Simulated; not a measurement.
# V3PN: one candidate structure, part 2 of 3

Aim: relax V3PN from this start, structure listed in a database for this formula (Cmcm, No. 63), and see where it ends.

DFT PBE, scalar-relativistic, plane waves, PAW. Earlier steps stand in the parts before.

**3. Full relaxation**

input.yaml

```yaml
crystal:
  lattice:
    - [1.55217547, -4.83119741, 0.0]
    - [1.55217547, 4.83119741, 0.0]
    - [0.0, 0.0, 7.3524632101]
  atoms:
    - { symbol: V, position: [0.93334018, 0.06665983, 0.75] }
    - { symbol: V, position: [0.06665983, 0.93334018, 0.25] }
    - { symbol: V, position: [0.63507379, 0.36492621, 0.94857734] }
    - { symbol: V, position: [0.36492621, 0.63507379, 0.05142266] }
    - { symbol: V, position: [0.63507379, 0.36492621, 0.55142266] }
    - { symbol: V, position: [0.36492621, 0.63507379, 0.44857734] }
    - { symbol: P, position: [0.25221545, 0.74778454, 0.75] }
    - { symbol: P, position: [0.74778454, 0.25221545, 0.25] }
    - { symbol: "N", position: [0.0, 0.0, 0.0] }
    - { symbol: "N", position: [0.0, 0.0, 0.5] }
basis:
  ecutwfc: 420
kpoints:
  mp_grid: { grid: [12, 12, 6] }
hamiltonian:
  xc: pbe
scf:
  occupations: { method: gaussian, width: 0.1 }
output:
  forces: true
  stress: true
  eigenvalues: true
relax:
  adjacent_minimum: "off"
  f_tol: 0.01
  max_steps: 80
  cell: { stress_tol: 0.05 }
```

On the command line:

```console
$ dft run input.yaml --threads 1 --pin off --max-ram 2560MiB --backend cpu --events-out ev --progress --plain --runs-dir out
```

The log of the run:

```text
Warning: RAYON_NUM_THREADS=1 ignored (pool sized by the plan → 1); use --threads N
Engine: dft, aarch64-unknown-linux-gnu
Pseudopotentials: kind: paw
Pseudopotential: V, paw, valence charge 13, recommended cutoff 420 eV (normal), V.paw
Pseudopotential: P, paw, valence charge 5, recommended cutoff 420 eV (normal), P.paw
Pseudopotential: N, paw, valence charge 5, recommended cutoff 420 eV (normal), N.paw
Functional definition: PBE
  parameter kappa = 0.804
  parameter beta = 0.06672455060314922
  exchange = pbe_x(kappa = kappa, mu = beta*pi^2/3)
  correlation = pbe_c(beta = beta)
Crystal: 10 atoms, lattice volume = 110.270 Å³
Basis set: ecut = 420 eV, 2145 PW (Γ), exchange–correlation on 72×72×100 points (8 copies of the dense FFT grid, shifted against one another)
Bands: 59, of which v1, the nominal top of the filled ones, is band 49 counted from 1 (48 counted from 0)
Symmetry: 8 space group operations
Space group: Cmcm (ITA 63), of the structure as read, at distance tolerance 4.8e-5 Å
k-points: 172 of 864
Non-local potential: V, projectors of the file, l = 0: 3, l = 1: 2, l = 2: 3, l = 3: 1
Non-local potential: P, projectors of the file, l = 0: 2, l = 1: 2, l = 2: 2
Non-local potential: N, projectors of the file, l = 0: 2, l = 1: 2, l = 2: 1
PAW form: soft (Blöchl's): semilocal exchange-correlation on the pseudo side does not see the compensation charge
PAW one-centre angular grid: V, 590 points (default); XC on 64 Gauss nodes
PAW one-centre angular grid: P, 110 points (default); XC on 64 Gauss nodes
PAW one-centre angular grid: N, 110 points (default); XC on 64 Gauss nodes
Initial density: superposition of atomic densities (neutral atoms: chi_scale 0, normalization atom), corrected by the library's trained network
Initial wavefunctions: pseudopotential atomic-orbital guess
Functional: x = pbe(κ = 0.804, μ = 0.2195149727645171), c = pbe(β = 0.06672455060314922)
SCF iter   1: F=—  HF=-19763.439784 eV  |F-HF|=—  |Δ(HF+E_count)|=         —  Δρ=6.53e-3  dr2=2.91e-2  ethr=1.77e-3  ⟨swp⟩=4.9  Hψ=34218  notcnv=0
preconditioner: auto → Kerker (q_TF=auto, 2.675 Å⁻¹)  [metal: Δε(μ)=0.004 eV  Ē_g=6.294 eV  σ=0.100 eV  W_gap=0.02  n_scr=30 (ndim 8)  ℏωp=25.0 eV  f_vac=0.000  D(μ)=7.11/eV (n_scr^D=78)]
SCF iter   2: F=—  HF=-19763.438054 eV  |F-HF|=—  |Δ(HF+E_count)|=   1.73e-3  Δρ=3.45e-3  dr2=9.01e-3  ethr=2.97e-5  ⟨swp⟩=1.9  Hψ=13203  notcnv=0
SCF iter   3: F=—  HF=-19763.437592 eV  |F-HF|=—  |Δ(HF+E_count)|=   4.63e-4  Δρ=7.26e-4  dr2=6.54e-4  ethr=9.20e-6  ⟨swp⟩=2.0  Hψ=12464  notcnv=0
SCF iter   4: F=—  HF=-19763.437502 eV  |F-HF|=—  |Δ(HF+E_count)|=   8.96e-5  Δρ=1.96e-4  dr2=6.63e-5  ethr=6.68e-7  ⟨swp⟩=2.0  Hψ=13315  notcnv=0
SCF iter   5: F=—  HF=-19763.437275 eV  |F-HF|=—  |Δ(HF+E_count)|=   2.27e-4  Δρ=8.48e-5  dr2=8.53e-6  ethr=6.76e-8  ⟨swp⟩=2.5  Hψ=16287  notcnv=0
SCF iter   6: F=—  HF=-19763.437274 eV  |F-HF|=—  |Δ(HF+E_count)|=   1.67e-6  Δρ=3.94e-5  dr2=1.55e-6  ethr=8.70e-9  ⟨swp⟩=2.9  Hψ=20353  notcnv=0
SCF iter   7: F=—  HF=-19763.437273 eV  |F-HF|=—  |Δ(HF+E_count)|=   2.13e-7  Δρ=9.47e-6  dr2=1.09e-7  ethr=1.59e-9  ⟨swp⟩=2.0  Hψ=14056  notcnv=0
SCF iter   8: F=-19763.437273 eV  HF=-19763.437273 eV  |F-HF|=2.34e-9  |Δ(HF+E_count)|=   7.29e-9  Δρ=2.42e-6  dr2=4.99e-9  ethr=1.02e-10  ⟨swp⟩=9.1  Hψ=35954  notcnv=0
SCF 1 converged in 8 iterations: F = -19763.437273 eV  dr2 = 4.99e-9
relax step   1: F+E_penalty+E_count = -19763.43727346 eV  Δ(F+E_penalty+E_count) = +0.000e0 eV  max|allowed force component| = 1.659e-1 eV/Å  Δτ_max = 0.0000 Å  P = +2.224 GPa  Ω = 110.270 Å³  (8 SCF iters, dr2 threshold 1.00e-7 eV, accepted)
Crystal: 10 atoms, lattice volume = 111.138 Å³
Basis set: ecut = 420 eV, 2181 PW (Γ), exchange–correlation on 72×72×100 points (8 copies of the dense FFT grid, shifted against one another)
Initial density: handed on by an earlier stage of this run
Initial wavefunctions: those handed on with the density
iter 1 solved again at ethr=1.12e-5 eV; its pass at ethr=3.10e-3 eV (dr2=1.10e-2 eV) is discarded
SCF iter   1: F=—  HF=-19763.449531 eV  |F-HF|=—  |Δ(HF+E_count)|=         —  Δρ=1.95e-3  dr2=1.04e-2  ethr=1.12e-5  ⟨swp⟩=1.8  Hψ=40354  notcnv=0
preconditioner: auto → Kerker (q_TF=auto, 2.672 Å⁻¹)  [metal: Δε(μ)=0.004 eV  Ē_g=6.252 eV  σ=0.100 eV  W_gap=0.02  n_scr=30 (ndim 8)  ℏωp=24.9 eV  f_vac=0.000  D(μ)=7.45/eV (n_scr^D=80)]
SCF iter   2: F=—  HF=-19763.448268 eV  |F-HF|=—  |Δ(HF+E_count)|=   1.26e-3  Δρ=1.02e-3  dr2=3.76e-3  ethr=1.06e-5  ⟨swp⟩=1.4  Hψ=10324  notcnv=0
SCF iter   3: F=—  HF=-19763.447492 eV  |F-HF|=—  |Δ(HF+E_count)|=   7.76e-4  Δρ=3.76e-4  dr2=3.48e-4  ethr=3.84e-6  ⟨swp⟩=2.0  Hψ=13500  notcnv=0
SCF iter   4: F=—  HF=-19763.447203 eV  |F-HF|=—  |Δ(HF+E_count)|=   2.89e-4  Δρ=1.29e-4  dr2=2.58e-5  ethr=3.55e-7  ⟨swp⟩=2.0  Hψ=13949  notcnv=0
SCF iter   5: F=—  HF=-19763.447197 eV  |F-HF|=—  |Δ(HF+E_count)|=   5.59e-6  Δρ=3.82e-5  dr2=1.11e-6  ethr=2.64e-8  ⟨swp⟩=2.0  Hψ=14181  notcnv=0
SCF iter   6: F=-19763.447197 eV  HF=-19763.447197 eV  |F-HF|=1.09e-7  |Δ(HF+E_count)|=   5.73e-8  Δρ=1.15e-5  dr2=1.53e-7  ethr=1.02e-9  ⟨swp⟩=6.2  Hψ=38519  notcnv=0
SCF 2 converged in 6 iterations: F = -19763.447197 eV  dr2 = 1.53e-7
relax step   2: F+E_penalty+E_count = -19763.44719724 eV  Δ(F+E_penalty+E_count) = -9.924e-3 eV  max|allowed force component| = 8.432e-2 eV/Å  Δτ_max = 0.0085 Å  P = +0.469 GPa  Ω = 111.138 Å³  energy of the carried Pulay correction = -1.350e-3 eV  (6 SCF iters, dr2 threshold 1.00e-6 eV, accepted)
Crystal: 10 atoms, lattice volume = 111.489 Å³
Basis set: ecut = 420 eV, 2197 PW (Γ), exchange–correlation on 72×72×100 points (8 copies of the dense FFT grid, shifted against one another)
iter 1 solved again at ethr=5.39e-6 eV; its pass at ethr=3.10e-3 eV (dr2=5.28e-3 eV) is discarded
SCF iter   1: F=—  HF=-19763.450006 eV  |F-HF|=—  |Δ(HF+E_count)|=         —  Δρ=1.23e-3  dr2=4.87e-3  ethr=5.39e-6  ⟨swp⟩=1.4  Hψ=38179  notcnv=0
preconditioner: auto → Kerker (q_TF=auto, 2.670 Å⁻¹)  [metal: Δε(μ)=0.005 eV  Ē_g=6.244 eV  σ=0.100 eV  W_gap=0.03  n_scr=30 (ndim 8)  ℏωp=24.9 eV  f_vac=0.000  D(μ)=7.59/eV (n_scr^D=80)]
SCF iter   2: F=—  HF=-19763.449397 eV  |F-HF|=—  |Δ(HF+E_count)|=   6.09e-4  Δρ=6.57e-4  dr2=1.80e-3  ethr=4.97e-6  ⟨swp⟩=1.4  Hψ=10291  notcnv=0
SCF iter   3: F=—  HF=-19763.449009 eV  |F-HF|=—  |Δ(HF+E_count)|=   3.88e-4  Δρ=1.79e-4  dr2=1.12e-4  ethr=1.84e-6  ⟨swp⟩=2.0  Hψ=13694  notcnv=0
SCF iter   4: F=—  HF=-19763.448774 eV  |F-HF|=—  |Δ(HF+E_count)|=   2.34e-4  Δρ=8.83e-5  dr2=1.01e-5  ethr=1.14e-7  ⟨swp⟩=2.0  Hψ=14035  notcnv=0
iter 5 did not close the SCF: its close was put off for the readings that it lacked (scf_convergence_deferred on its scf_iter line)
SCF iter   5: F=-19763.448772 eV  HF=-19763.448772 eV  |F-HF|=2.40e-7  |Δ(HF+E_count)|=   2.04e-6  Δρ=2.82e-5  dr2=6.08e-7  ethr=1.03e-8  ⟨swp⟩=2.0  Hψ=14542  notcnv=0
SCF iter   6: F=-19763.448772 eV  HF=-19763.448772 eV  |F-HF|=2.89e-8  |Δ(HF+E_count)|=   1.41e-8  Δρ=8.24e-6  dr2=5.81e-8  ethr=6.21e-10  ⟨swp⟩=2.7  Hψ=35313  notcnv=0
SCF 3 converged in 6 iterations: F = -19763.448772 eV  dr2 = 5.81e-8
relax step   3: F+E_penalty+E_count = -19763.44877200 eV  Δ(F+E_penalty+E_count) = -1.575e-3 eV  max|allowed force component| = 5.239e-2 eV/Å  Δτ_max = 0.0060 Å  P = -0.189 GPa  Ω = 111.489 Å³  energy of the carried Pulay correction = -1.895e-3 eV  (6 SCF iters, dr2 threshold 8.24e-7 eV, accepted)
Crystal: 10 atoms, lattice volume = 111.410 Å³
Basis set: ecut = 420 eV, 2189 PW (Γ), exchange–correlation on 72×72×100 points (8 copies of the dense FFT grid, shifted against one another)
iter 1 solved again at ethr=4.43e-6 eV; its pass at ethr=3.10e-3 eV (dr2=4.35e-3 eV) is discarded
SCF iter   1: F=—  HF=-19763.450601 eV  |F-HF|=—  |Δ(HF+E_count)|=         —  Δρ=1.21e-3  dr2=3.97e-3  ethr=4.43e-6  ⟨swp⟩=1.4  Hψ=37898  notcnv=0
preconditioner: auto → Kerker (q_TF=auto, 2.671 Å⁻¹)  [metal: Δε(μ)=0.002 eV  Ē_g=6.254 eV  σ=0.100 eV  W_gap=0.01  n_scr=30 (ndim 8)  ℏωp=24.9 eV  f_vac=0.000  D(μ)=7.64/eV (n_scr^D=80)]
SCF iter   2: F=—  HF=-19763.450024 eV  |F-HF|=—  |Δ(HF+E_count)|=   5.77e-4  Δρ=6.12e-4  dr2=1.42e-3  ethr=4.05e-6  ⟨swp⟩=1.7  Hψ=10624  notcnv=0
SCF iter   3: F=—  HF=-19763.449697 eV  |F-HF|=—  |Δ(HF+E_count)|=   3.27e-4  Δρ=1.80e-4  dr2=1.30e-4  ethr=1.45e-6  ⟨swp⟩=2.0  Hψ=13298  notcnv=0
SCF iter   4: F=—  HF=-19763.449468 eV  |F-HF|=—  |Δ(HF+E_count)|=   2.29e-4  Δρ=6.65e-5  dr2=4.84e-6  ethr=1.33e-7  ⟨swp⟩=2.0  Hψ=13895  notcnv=0
SCF iter   5: F=—  HF=-19763.449467 eV  |F-HF|=—  |Δ(HF+E_count)|=   9.57e-7  Δρ=2.68e-5  dr2=7.49e-7  ethr=4.94e-9  ⟨swp⟩=2.0  Hψ=14706  notcnv=0
SCF iter   6: F=-19763.449467 eV  HF=-19763.449467 eV  |F-HF|=1.76e-8  |Δ(HF+E_count)|=   1.40e-7  Δρ=6.33e-6  dr2=3.59e-8  ethr=1.75e-10  ⟨swp⟩=6.6  Hψ=39212  notcnv=0
SCF 4 converged in 6 iterations: F = -19763.449467 eV  dr2 = 3.59e-8
relax step   4: F+E_penalty+E_count = -19763.44946681 eV  Δ(F+E_penalty+E_count) = -6.948e-4 eV  max|allowed force component| = 1.880e-2 eV/Å  Δτ_max = 0.0077 Å  P = +0.062 GPa  Ω = 111.410 Å³  energy of the carried Pulay correction = -1.772e-3 eV  (6 SCF iters, dr2 threshold 1.72e-7 eV, accepted)
Crystal: 10 atoms, lattice volume = 111.448 Å³
Basis set: ecut = 420 eV, 2205 PW (Γ), exchange–correlation on 72×72×100 points (8 copies of the dense FFT grid, shifted against one another)
iter 1 solved again at ethr=6.87e-8 eV; its pass at ethr=3.10e-3 eV (dr2=6.73e-5 eV) is discarded
SCF iter   1: F=—  HF=-19763.449688 eV  |F-HF|=—  |Δ(HF+E_count)|=         —  Δρ=2.09e-4  dr2=6.52e-5  ethr=6.87e-8  ⟨swp⟩=2.0  Hψ=41679  notcnv=0
preconditioner: auto → Kerker (q_TF=auto, 2.670 Å⁻¹)  [metal: Δε(μ)=0.005 eV  Ē_g=6.249 eV  σ=0.100 eV  W_gap=0.03  n_scr=30 (ndim 8)  ℏωp=24.9 eV  f_vac=0.000  D(μ)=7.69/eV (n_scr^D=80)]
SCF iter   2: F=—  HF=-19763.449497 eV  |F-HF|=—  |Δ(HF+E_count)|=   1.92e-4  Δρ=9.37e-5  dr2=1.53e-5  ethr=6.66e-8  ⟨swp⟩=1.8  Hψ=10725  notcnv=0
SCF iter   3: F=—  HF=-19763.449478 eV  |F-HF|=—  |Δ(HF+E_count)|=   1.86e-5  Δρ=2.52e-5  dr2=1.51e-6  ethr=1.56e-8  ⟨swp⟩=2.2  Hψ=13071  notcnv=0
SCF iter   4: F=—  HF=-19763.449478 eV  |F-HF|=—  |Δ(HF+E_count)|=   3.61e-7  Δρ=1.03e-5  dr2=1.35e-7  ethr=1.54e-9  ⟨swp⟩=2.0  Hψ=14243  notcnv=0
iter 5 did not close the SCF: its close was put off for the readings that it lacked (scf_convergence_deferred on its scf_iter line)
SCF iter   5: F=-19763.449478 eV  HF=-19763.449478 eV  |F-HF|=7.73e-9  |Δ(HF+E_count)|=   3.06e-8  Δρ=3.42e-6  dr2=1.15e-8  ethr=1.38e-10  ⟨swp⟩=2.0  Hψ=14551  notcnv=0
SCF iter   6: F=-19763.449478 eV  HF=-19763.449478 eV  |F-HF|=4.04e-10  |Δ(HF+E_count)|=   1.49e-9  Δρ=8.13e-7  dr2=7.31e-10  ethr=1.18e-11  ⟨swp⟩=2.1  Hψ=31303  notcnv=0
SCF 5 converged in 6 iterations: F = -19763.449478 eV  dr2 = 7.31e-10
relax step   5: F+E_penalty+E_count = -19763.44947755 eV  Δ(F+E_penalty+E_count) = -1.074e-5 eV  max|allowed force component| = 2.800e-3 eV/Å  Δτ_max = 0.0019 Å  P = -0.016 GPa  Ω = 111.448 Å³  energy of the carried Pulay correction = -1.831e-3 eV  (6 SCF iters, dr2 threshold 3.81e-8 eV, accepted)
Initial wavefunctions: pseudopotential atomic-orbital guess (no wavefunctions were taken with the density)
iter 1 solved again at ethr=4.94e-7 eV; its pass at ethr=3.10e-3 eV (dr2=4.85e-4 eV) is discarded
SCF iter   1: F=—  HF=-19763.451517 eV  |F-HF|=—  |Δ(HF+E_count)|=         —  Δρ=8.84e-5  dr2=4.36e-7  ethr=4.94e-7  ⟨swp⟩=3.5  Hψ=59231  notcnv=0
eigensolver tolerance schedule: the retry pair's looser diagonalisation over-reported the residual by 1110.91 of it (diagonalisation noise at 0.22 of the residual, at the tolerance the schedule requests for it); recorded, not acted on — ethr = c·dr2/N_el stays at c = 1.0e-1
preconditioner: auto → Kerker (q_TF=auto, 2.670 Å⁻¹)  [metal: Δε(μ)=0.005 eV  Ē_g=6.249 eV  σ=0.100 eV  W_gap=0.03  n_scr=30 (ndim 8)  ℏωp=24.9 eV  f_vac=0.000  D(μ)=7.68/eV (n_scr^D=80)]
SCF iter   2: F=—  HF=-19763.451329 eV  |F-HF|=—  |Δ(HF+E_count)|=   1.88e-4  Δρ=4.52e-5  dr2=1.23e-7  ethr=4.45e-10  ⟨swp⟩=2.5  Hψ=18726  notcnv=0
SCF iter   3: F=—  HF=-19763.451333 eV  |F-HF|=—  |Δ(HF+E_count)|=   4.00e-6  Δρ=7.44e-6  dr2=4.88e-9  ethr=1.26e-10  ⟨swp⟩=2.0  Hψ=13606  notcnv=0
SCF iter   4: F=—  HF=-19763.451333 eV  |F-HF|=—  |Δ(HF+E_count)|=   9.19e-8  Δρ=6.84e-7  dr2=1.92e-10  ethr=4.98e-12  ⟨swp⟩=2.5  Hψ=18483  notcnv=0
iter 5 did not close the SCF: its close was put off for the readings that it lacked (scf_convergence_deferred on its scf_iter line)
SCF iter   5: F=-19763.451333 eV  HF=-19763.451333 eV  |F-HF|=6.18e-11  |Δ(HF+E_count)|=  2.47e-10  Δρ=2.88e-7  dr2=9.04e-11  ethr=1.00e-12  ⟨swp⟩=2.1  Hψ=18665  notcnv=0
SCF iter   6: F=-19763.451333 eV  HF=-19763.451333 eV  |F-HF|=3.64e-12  |Δ(HF+E_count)|=  1.46e-11  Δρ=5.47e-8  dr2=2.68e-12  ethr=1.00e-12  ⟨swp⟩=3.6  Hψ=32303  notcnv=0
SCF 6 converged in 6 iterations: F = -19763.451333 eV  dr2 = 2.68e-12
relax step   6: F+E_penalty+E_count = -19763.45133337 eV  Δ(F+E_penalty+E_count) = -1.856e-3 eV  max|allowed force component| = 2.831e-3 eV/Å  Δτ_max = 0.0000 Å  P = +0.004 GPa  Ω = 111.448 Å³  stress off target by 4.63e-2 GPa  SCF on the basis re-selected at this cell (its energy is not comparable with the rows above)  (6 SCF iters)
basis re-selected at this cell: Δ(F+E_penalty+E_count) = -1.856e-3 eV, ΔP = +0.020 GPa vs the last step (what re-selecting the basis moved, of the pressure what is left beyond the Pulay correction that the steps carried, after the strain that the cell walked since its last selection, with what the two solves' SCF thresholds leave and, on support functions, any second-order correction that the steps lacked; it is no measure of the basis error at this ecutwfc). This SCF's stress stands 4.63e-2 GPa from its target on what of the cell is left free (relax.cell.stress_tol is 5.00e-2 GPa) and its largest allowed force component is 2.83e-3 eV/Å (relax.f_tol is 1.00e-2 eV/Å): within both
SCF converged after 6 iterations
Free energy (F): -19763.451333 eV
Harris-Foulkes:  -19763.451333 eV  (|F-HF|=3.64e-12)
Internal energy: -19763.412934 eV  (E = F + TS)
E sigma→0 (E₀):  -19763.432134 eV
Entropy (-TS):   -0.038400 eV (-3.840 meV/atom)
Fermi energy:    17.178013 eV
--- Per-component energies (eV) ---
  E_band       = -744.698918
  E_kinetic    = 2442.060173
  E_local      = -6233.023965  (includes V_loc(G=0)·N_el)
  E_nonlocal   = -119.691017
  E_hartree    = 2843.857839
  E_xc         = -1035.620921
  E_vxc        = -1280.033982  (∫ρ·V_xc dr)
  E_paw        = -8070.778602  (= ΣΔE_a)
  E_vpaw       = -1241.727644  (= ΣTr[D̂ρ^β])
  E_aug_tail   = 0.001809  (compensation charges beyond the density's cutoff)
  E_ewald      = -9590.218251
  E_smearing   = -0.038400  (= −TS)
  E_closure    = 0.000000  (closes the sum)
  Σ components = -19763.451333   (vs F -19763.451333, Δ=0.00e0)
--- Forces (eV/Å), atoms counted from 1 ---
  atom   1  V      0.00000000     0.00174873     0.00000000
  atom   2  V      0.00000000    -0.00174873     0.00000000
  atom   3  V      0.00000000     0.00138909     0.00079279
  atom   4  V      0.00000000    -0.00138909    -0.00079279
  atom   5  V     -0.00000000     0.00138909    -0.00079279
  atom   6  V     -0.00000000    -0.00138909     0.00079279
  atom   7  P      0.00000000    -0.00283050     0.00000000
  atom   8  P      0.00000000     0.00283050     0.00000000
  atom   9  N      0.00000000     0.00000000    -0.00000000
  atom  10  N      0.00000000     0.00000000     0.00000000
  max |Σ_I F_I| component: 1.73e-18 eV/Å
--- Stress (GPa, compression-positive) ---
       -0.012185       0.000000       0.000000
        0.000000       0.046333       0.000000
        0.000000       0.000000      -0.021446
  P = ⅓ Tr σ = 0.0042 GPa (0.042 kbar)
--- Band table (eV; the first three rows and the last of 172) ---
  k-point 0: bands = ["-47.4799", "-47.4346", "-47.4164", "-47.3810", "-47.3677", "-47.3579", "-21.6580", "-21.5936", "-21.5037", "-21.4122", "-21.4111", "-21.3326", "-21.3282", "-21.3080", "-21.2935", "-21.2851", "-21.2703", "-21.1750", "-21.1575", "-21.1229", "-21.1099", "-21.0688", "-21.0677", "-20.9882", "0.5825", "1.2885", "4.6422", "4.8700", "9.5770", "10.4968", "10.6898", "11.0485", "11.3877", "11.7518", "11.9981", "12.3793", "12.6796", "12.7398", "14.2687", "14.7353", "14.7596", "14.7634", "15.7324", "15.8507", "16.1344", "16.4765", "16.5708", "16.6104", "16.8388", "16.9825", "17.0247", "17.1710", "17.4787", "17.6047", "17.7816", "17.7816", "18.1952", "18.3802", "18.5409"]
  k-point 1: bands = ["-47.4779", "-47.4411", "-47.4109", "-47.3827", "-47.3667", "-47.3582", "-21.6575", "-21.6042", "-21.4965", "-21.4125", "-21.4012", "-21.3494", "-21.3294", "-21.3070", "-21.2945", "-21.2761", "-21.2610", "-21.1810", "-21.1527", "-21.1180", "-21.1122", "-21.0729", "-21.0651", "-20.9952", "0.6248", "1.2350", "4.6578", "4.8557", "9.6644", "10.4677", "10.7284", "11.1314", "11.4092", "11.7239", "11.7840", "12.3498", "12.6986", "12.7586", "14.2989", "14.7050", "14.7341", "14.7491", "15.7262", "15.8257", "16.1674", "16.5120", "16.5426", "16.6052", "16.8105", "16.9869", "17.0327", "17.1248", "17.3885", "17.7394", "17.7805", "17.9940", "18.2379", "18.3430", "18.4825"]
  k-point 2: bands = ["-47.4721", "-47.4523", "-47.4022", "-47.3874", "-47.3643", "-47.3593", "-21.6540", "-21.6254", "-21.4782", "-21.4252", "-21.3822", "-21.3658", "-21.3201", "-21.3045", "-21.2971", "-21.2899", "-21.2300", "-21.1937", "-21.1415", "-21.1188", "-21.1076", "-21.0832", "-21.0555", "-21.0139", "0.7433", "1.0943", "4.7004", "4.8154", "9.8933", "10.3666", "10.8479", "11.3640", "11.4067", "11.4697", "11.6505", "12.0732", "12.7899", "12.8011", "14.3830", "14.6196", "14.6899", "14.7096", "15.7013", "15.7590", "16.2433", "16.4241", "16.5893", "16.6845", "16.7666", "17.0027", "17.0087", "17.0494", "17.4295", "17.7305", "18.0218", "18.2156", "18.2658", "18.3701", "18.4068"]
  k-point 171: bands = ["-47.4518", "-47.4518", "-47.3958", "-47.3958", "-47.3714", "-47.3714", "-21.6100", "-21.6100", "-21.4214", "-21.4214", "-21.3599", "-21.3599", "-21.3240", "-21.3240", "-21.2991", "-21.2991", "-21.2407", "-21.2407", "-21.1349", "-21.1349", "-21.1181", "-21.1181", "-21.0380", "-21.0380", "1.0431", "1.0431", "4.6748", "4.6748", "9.6980", "9.6980", "10.8922", "10.8922", "11.4730", "11.4730", "12.2158", "12.2158", "13.0449", "13.0449", "14.1272", "14.1272", "14.8962", "14.8962", "15.6581", "15.6581", "16.0260", "16.0260", "16.2149", "16.2149", "17.2018", "17.2018", "17.4707", "17.4707", "17.8684", "17.8684", "18.0171", "18.0171", "18.4131", "18.4131", "18.5059"]
--- Relaxed structure (5 steps of the walk, 5 accepted, 1 SCFs on fresh bases) ---
  F+E_penalty+E_count = -19763.45133337 eV   max|allowed force component| = 2.831e-3 eV/Å   (the final SCF, on the basis selected at the relaxed cell)
  cell:  # Å, volume = 111.4479 Å³
    - [1.5546329967443118, -4.862669295883884, 0.0]
    - [1.5546329967443118, 4.862669295883884, 0.0]
    - [0.0, 0.0, 7.37121710964191]
  atoms:
    - { symbol: V, position: [0.9347804241255477, 0.06521957587445226, 0.7500000000000001] }
    - { symbol: V, position: [0.06521957587445226, 0.9347804241255477, 0.25] }
    - { symbol: V, position: [0.6335152779439569, 0.3664847220560431, 0.9487527642855723] }
    - { symbol: V, position: [0.3664847220560431, 0.6335152779439569, 0.05124723571442785] }
    - { symbol: V, position: [0.6335152779439569, 0.3664847220560431, 0.5512472357144277] }
    - { symbol: V, position: [0.3664847220560431, 0.6335152779439569, 0.44875276428557215] }
    - { symbol: P, position: [0.2524721063080607, 0.7475278936919393, 0.7500000000000001] }
    - { symbol: P, position: [0.7475278936919393, 0.2524721063080607, 0.25] }
    - { symbol: N, position: [2.244168640762501e-21, -2.2441686407625137e-21, 1.4746108093354995e-21] }
    - { symbol: N, position: [2.244168640762509e-21, -2.244168640762506e-21, 0.5] }
```

It took 8.8 min on 1 thread of Arm Neoverse V1, shared host; peak memory 1 GiB.

Relaxation path:

| step | energy from step 1 (eV/cell) | largest force component (eV/Å) | pressure (GPa) | volume (Å³) |
| --- | --- | --- | --- | --- |
| 1 | 0.0000 | 0.1659 | 2.22 | 110.27 |
| 2 | -0.0099 | 0.0843 | 0.47 | 111.14 |
| 3 | -0.0115 | 0.0524 | -0.19 | 111.49 |
| 4 | -0.0122 | 0.0188 | 0.06 | 111.41 |
| 5 | -0.0122 | 0.0028 | -0.02 | 111.45 |
| 6 | -0.0141 | 0.0028 | 0.00 | 111.45 |

Step 1 is the start. Step 6 repeats the geometry before it on a plane-wave basis chosen anew for that cell, so its energy need not be comparable with the rows above.

Lengths and angles in the start's conventional setting:

|  | before | after | change |
| --- | --- | --- | --- |
| a (Å) | 3.104 | 3.109 | +0.2 % |
| b (Å) | 9.662 | 9.725 | +0.7 % |
| c (Å) | 7.352 | 7.371 | +0.3 % |
| volume (Å³/atom) | 11.03 | 11.14 | +1.1 % |
| shortest distance (Å) | 1.948 | 1.949 | +0.1 % |
| space group (0.01 Å) | Cmcm | Cmcm | same |

The run keeps the 8 symmetry operations of the start, so it could not have lowered the symmetry.

(Continued in part 3 of 3.)
